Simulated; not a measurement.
# H₈N₂OSi₂: one molecule under many settings, part 2 of 2

Gaussian basis; the settings change from run to run. The steps go on from the part before.

## (8) r2SCAN50/def2-TZVPD

Options: charge +1, multiplicity 2.

File in.yaml:

```yaml
crystal:
  periodic: [false, false, false]
  atoms:
    - {symbol: N, position_ang: [-1.452177, 1.195553, 0.663870]}
    - {symbol: Si, position_ang: [-0.904443, 0.639102, -0.891631]}
    - {symbol: Si, position_ang: [0.882334, -0.838585, -0.480849]}
    - {symbol: N, position_ang: [0.573035, -1.302745, 1.135340]}
    - {symbol: O, position_ang: [2.390281, -0.191599, -0.697730]}
    - {symbol: H, position_ang: [-0.809083, 1.719914, 1.237650]}
    - {symbol: H, position_ang: [-2.371143, 1.608038, 0.722940]}
    - {symbol: H, position_ang: [-2.062000, -0.076680, -1.497825]}
    - {symbol: H, position_ang: [-0.525994, 1.725368, -1.850251]}
    - {symbol: H, position_ang: [0.920622, -1.984351, -1.426928]}
    - {symbol: H, position_ang: [0.982077, -2.098912, 1.594299]}
    - {symbol: H, position_ang: [-0.242715, -0.945358, 1.606514]}
    - {symbol: H, position_ang: [2.639505, 0.515655, -0.100699]}
basis:
  gaussian: {orbitals: def2-TZVPD}
total_charge: 1
magnetization: {spin_polarized: true, initial_magnetization: 1}
hamiltonian: {xc: {name: r2SCAN50}}
output: {forces: true}
```

Launch:

```
$ dft run in.yaml --threads 4 --pin off --events-out ev --progress --plain --max-ram 10444MiB
```

Standard output, cut to the lines that bear on the results:

```text
Functional definition: r2SCAN50
  name "r2SCAN50"
  cite "Bursch, Neugebauer, Ehlert & Grimme, J. Chem. Phys. 156, 134105 (2022) doi:10.1063/5.0086040"
  cite "Furness, Kaplan, Ning, Perdew & Sun, J. Phys. Chem. Lett. 11, 8208 (2020) doi:10.1021/acs.jpclett.0c02405"
  cite "Furness, Kaplan, Ning, Perdew & Sun, J. Phys. Chem. Lett. 11, 9248 (2020) doi:10.1021/acs.jpclett.0c03077"
  parent r2scan
[...]
1627 factors; their error is unknown
[...]
mean field -20903.06571711 eV, -768.1734964969 hartree, gradient 1.3e-5 eV, S^2 0.772521; 4 other end points of the search recorded, 0 dependent functions left out
[...]
reference -20903.06572974 eV, -768.1734969610 hartree; 29, 28 occupied and 243, 244 virtual orbitals, 1627 factors
Total energy: -20903.06572974 eV, -768.1734969610 hartree
Atom 0 at    -1.452177     1.195553     0.663870 Å, force     1.064995     0.887505    -1.428292 eV/Å
[...]
Atom 3 at     0.573035    -1.302745     1.135340 Å, force    -0.680385     0.834706    -0.796209 eV/Å
Atom 4 at     2.390281    -0.191599    -0.697730 Å, force    -1.963700     0.252498     0.313876 eV/Å
Atom 5 at    -0.809083     1.719914     1.237650 Å, force    -0.124886    -0.112977     0.044029 eV/Å
Atom 6 at    -2.371143     1.608038     0.722940 Å, force    -0.250869    -0.762643     0.382810 eV/Å
Atom 7 at    -2.062000    -0.076680    -1.497825 Å, force     0.424820     0.040425     0.236519 eV/Å
Atom 8 at    -0.525994     1.725368    -1.850251 Å, force     0.642949    -0.103108     0.423265 eV/Å
Atom 9 at     0.920622    -1.984351    -1.426928 Å, force    -0.518593     0.501757    -0.178651 eV/Å
Atom 10 at     0.982077    -2.098912     1.594299 Å, force    -0.000453     0.233238    -0.204682 eV/Å
Atom 11 at    -0.242715    -0.945358     1.606514 Å, force     0.432168    -0.385455     0.011814 eV/Å
Atom 12 at     2.639505     0.515655    -0.100699 Å, force     0.257280    -0.334074    -0.170633 eV/Å
Dipole moment:    -0.649829     0.603914     0.355350 e Å
```

Run time: 14 s. Hardware: 4 threads of AMD EPYC 9R45, shared host; peak memory 1.6 GiB.

Largest force 4.121 eV/Å, ⟨S²⟩ 0.773.

## (9) CAM-B3LYP/def2-mTZVP

Options: charge +1, multiplicity 2, coordinates scaled by 0.92, D3(BJ) dispersion, high accuracy.

File in.yaml:

```yaml
crystal:
  periodic: [false, false, false]
  atoms:
    - {symbol: N, position_ang: [-1.336003, 1.099908, 0.610760]}
    - {symbol: Si, position_ang: [-0.832087, 0.587974, -0.820301]}
    - {symbol: Si, position_ang: [0.811748, -0.771498, -0.442381]}
    - {symbol: N, position_ang: [0.527192, -1.198525, 1.044513]}
    - {symbol: O, position_ang: [2.199058, -0.176271, -0.641912]}
    - {symbol: H, position_ang: [-0.744356, 1.582321, 1.138638]}
    - {symbol: H, position_ang: [-2.181452, 1.479395, 0.665105]}
    - {symbol: H, position_ang: [-1.897040, -0.070546, -1.377999]}
    - {symbol: H, position_ang: [-0.483914, 1.587338, -1.702231]}
    - {symbol: H, position_ang: [0.846972, -1.825603, -1.312773]}
    - {symbol: H, position_ang: [0.903511, -1.930999, 1.466755]}
    - {symbol: H, position_ang: [-0.223298, -0.869730, 1.477993]}
    - {symbol: H, position_ang: [2.428345, 0.474403, -0.092643]}
basis:
  gaussian: {orbitals: def2-mTZVP}
total_charge: 1
magnetization: {spin_polarized: true, initial_magnetization: 1}
hamiltonian: {xc: {name: CAM-B3LYP}, dispersion: d3bj}
accuracy: high
output: {forces: true}
```

Same command.

Standard output, cut to the lines that bear on the results:

```text
Functional definition: CAM-B3LYP
  name "CAM-B3LYP"
  cite "Yanai, Tew & Handy, Chem. Phys. Lett. 393, 51 (2004) doi:10.1016/j.cplett.2004.06.011"
  cite "Iikura, Tsuneda, Yanai & Hirao, J. Chem. Phys. 115, 3540 (2001) doi:10.1063/1.1383587"
  cite "Becke, Phys. Rev. A 38, 3098 (1988) doi:10.1103/PhysRevA.38.3098"
  cite "Lee, Yang & Parr, Phys. Rev. B 37, 785 (1988) doi:10.1103/PhysRevB.37.785"
  cite "Vosko, Wilk & Nusair, Can. J. Phys. 58, 1200 (1980) doi:10.1139/p80-159"
[...]
  # Exact exchange under (alpha + beta erf(omega r))/r, Becke's under what is left of 1/r.
[...]
2636 factors; integrals over basis functions are off by at most 1.4e-8 eV
553 factors; integrals over basis functions are off by at most 2.8e-9 eV
[...]
mean field -20903.32811397 eV, -768.1831394037 hartree, gradient 5.4e-8 eV, S^2 0.756837; 4 other end points of the search recorded, 0 dependent functions left out
[...]
Atom 3 at     0.527192    -1.198525     1.044513 Å, force    -0.087837     1.312441     0.106068 eV/Å
Atom 4 at     2.199058    -0.176271    -0.641912 Å, force     2.274094    -1.318530    -4.322461 eV/Å
Atom 5 at    -0.744356     1.582321     1.138638 Å, force     3.093045     2.674066     3.212723 eV/Å
Atom 6 at    -2.181452     1.479395     0.665105 Å, force    -5.090306     1.311411     0.847917 eV/Å
Atom 7 at    -1.897040    -0.070546    -1.377999 Å, force    -1.739084    -1.519463    -1.077079 eV/Å
Atom 8 at    -0.483914     1.587338    -1.702231 Å, force     1.498812     1.745180    -1.465137 eV/Å
Atom 9 at     0.846972    -1.825603    -1.312773 Å, force    -0.641424    -1.845836    -2.220369 eV/Å
Atom 10 at     0.903511    -1.930999     1.466755 Å, force     2.334907    -3.985312     2.471432 eV/Å
Atom 11 at    -0.223298    -0.869730     1.477993 Å, force    -3.906041     1.399348     2.809409 eV/Å
Atom 12 at     2.428345     0.474403    -0.092643 Å, force     2.451667     4.299051     3.617451 eV/Å
Dipole moment:    -0.388856     0.450116     0.362382 e Å
```

It took 5.5 s on 4 threads of AMD EPYC 9R45, shared host; peak memory 1 GiB.

Largest force 6.130 eV/Å, ⟨S²⟩ 0.757.

## (10) revPBE/def2-SVP

This run has D3(BJ) with three-body dispersion, high accuracy.

File in.yaml:

```yaml
crystal:
  periodic: [false, false, false]
  atoms:
    - {symbol: N, position_ang: [-1.452177, 1.195553, 0.663870]}
    - {symbol: Si, position_ang: [-0.904443, 0.639102, -0.891631]}
    - {symbol: Si, position_ang: [0.882334, -0.838585, -0.480849]}
    - {symbol: N, position_ang: [0.573035, -1.302745, 1.135340]}
    - {symbol: O, position_ang: [2.390281, -0.191599, -0.697730]}
    - {symbol: H, position_ang: [-0.809083, 1.719914, 1.237650]}
    - {symbol: H, position_ang: [-2.371143, 1.608038, 0.722940]}
    - {symbol: H, position_ang: [-2.062000, -0.076680, -1.497825]}
    - {symbol: H, position_ang: [-0.525994, 1.725368, -1.850251]}
    - {symbol: H, position_ang: [0.920622, -1.984351, -1.426928]}
    - {symbol: H, position_ang: [0.982077, -2.098912, 1.594299]}
    - {symbol: H, position_ang: [-0.242715, -0.945358, 1.606514]}
    - {symbol: H, position_ang: [2.639505, 0.515655, -0.100699]}
basis:
  gaussian: {orbitals: def2-SVP}
hamiltonian: {xc: {name: revPBE}, dispersion: d3bjatm}
accuracy: high
output: {forces: true}
```

Launched as before.

Standard output, cut to the lines that bear on the results:

```text
Functional definition: revPBE
  name "revPBE"
  cite "Zhang & Yang, Phys. Rev. Lett. 80, 890 (1998) doi:10.1103/PhysRevLett.80.890"
  cite "Perdew, Burke & Ernzerhof, Phys. Rev. Lett. 77, 3865 (1996) doi:10.1103/PhysRevLett.77.3865"
[...]
2693 factors; integrals over basis functions are off by at most 2.3e-8 eV
[...]
mean field -20900.90750405 eV, -768.0941836300 hartree, gradient 2.1e-8 eV, S^2 0.000000; 0 other end points of the search recorded, 0 dependent functions left out
[...]
reference -20900.90750896 eV, -768.0941838102 hartree; 29, 29 occupied and 89, 89 virtual orbitals, 2693 factors
Total energy: -20901.62416282 eV, -768.1205203540 hartree
Atom 0 at    -1.452177     1.195553     0.663870 Å, force    -0.065157    -0.450275     0.324655 eV/Å
Atom 1 at    -0.904443     0.639102    -0.891631 Å, force     0.278999    -0.202772    -0.354275 eV/Å
[...]
Atom 3 at     0.573035    -1.302745     1.135340 Å, force     0.045457     0.091224     0.203976 eV/Å
Atom 4 at     2.390281    -0.191599    -0.697730 Å, force     1.015308    -0.048751    -0.656298 eV/Å
Atom 5 at    -0.809083     1.719914     1.237650 Å, force     0.433497     0.342397     0.373612 eV/Å
Atom 6 at    -2.371143     1.608038     0.722940 Å, force    -0.611108     0.296505     0.053254 eV/Å
Atom 7 at    -2.062000    -0.076680    -1.497825 Å, force    -0.270697    -0.156767    -0.146785 eV/Å
Atom 8 at    -0.525994     1.725368    -1.850251 Å, force     0.097687     0.233600    -0.277406 eV/Å
Atom 9 at     0.920622    -1.984351    -1.426928 Å, force    -0.004245    -0.232425    -0.246998 eV/Å
Atom 10 at     0.982077    -2.098912     1.594299 Å, force     0.275608    -0.555238     0.328622 eV/Å
Atom 11 at    -0.242715    -0.945358     1.606514 Å, force    -0.558180     0.257418     0.326111 eV/Å
Atom 12 at     2.639505     0.515655    -0.100699 Å, force     0.135182     0.527681     0.444279 eV/Å
Dipole moment:    -0.150445     0.268234     0.586071 e Å
```

Run time: 1.6 s. Hardware: 4 threads of AMD EPYC 9R45, shared host.

Largest force 1.210 eV/Å, dipole 3.18 D.

## (11) The runs in one table

| level | charge | multiplicity | geometry | functions | energy (eV) | time |
| --- | --- | --- | --- | --- | --- | --- |
| B2PLYP/cc-pVDZ | -1 | 2 | shaken | 118 | -20898.426 | 12 s |
| B97/aug-pcseg-2 | 0 | 1 | relaxed | 422 | -20914.780 | 4.7 s |
| PBE0/aug-cc-pVDZ | 0 | 1 | relaxed | 195 | -20903.674 | 1.1 s |
| r2SCAN0/def2-mTZVP | 0 | 1 | shaken | 130 | -20911.768 | 3.5 s |
| r2SCAN0/def2-TZVP | 0 | 1 | shaken | 215 | -20906.943 | 1.3 s |
| PBE0/STO-3G | 0 | 1 | shaken | 41 | -20645.328 | 0.75 s |
| r2SCAN50/def2-TZVPD | 1 | 2 | relaxed | 272 | -20903.066 | 14 s |
| CAM-B3LYP/def2-mTZVP | 1 | 2 | scaled | 130 | -20903.599 | 5.5 s |
| revPBE/def2-SVP | 0 | 1 | relaxed | 118 | -20901.624 | 1.6 s |

## (12) What came out

The summary covers parts 1 to 2.

| quantity | value |
| --- | --- |
| runs | 9 |
| quickest | PBE0/STO-3G, 0.75 s |
| slowest | r2SCAN50/def2-TZVPD, 14 s |
| spread of total energies, same state and geometry | 13.2 eV |
| dipole, same state and geometry | 2.82 to 3.18 D |

**Reading.** r2SCAN50/def2-TZVPD took 18 times as long as PBE0/STO-3G. The jobs differ in tasks and options as well as level. The totals spread over 13 eV; they can't be compared across methods or bases. At the PBE0-D4/def2-TZVP geometry and in the same state, runs without warnings or point charges leave forces up to 1.21 eV/Å (revPBE/def2-SVP), against 18.8 eV/Å where the atoms were moved.
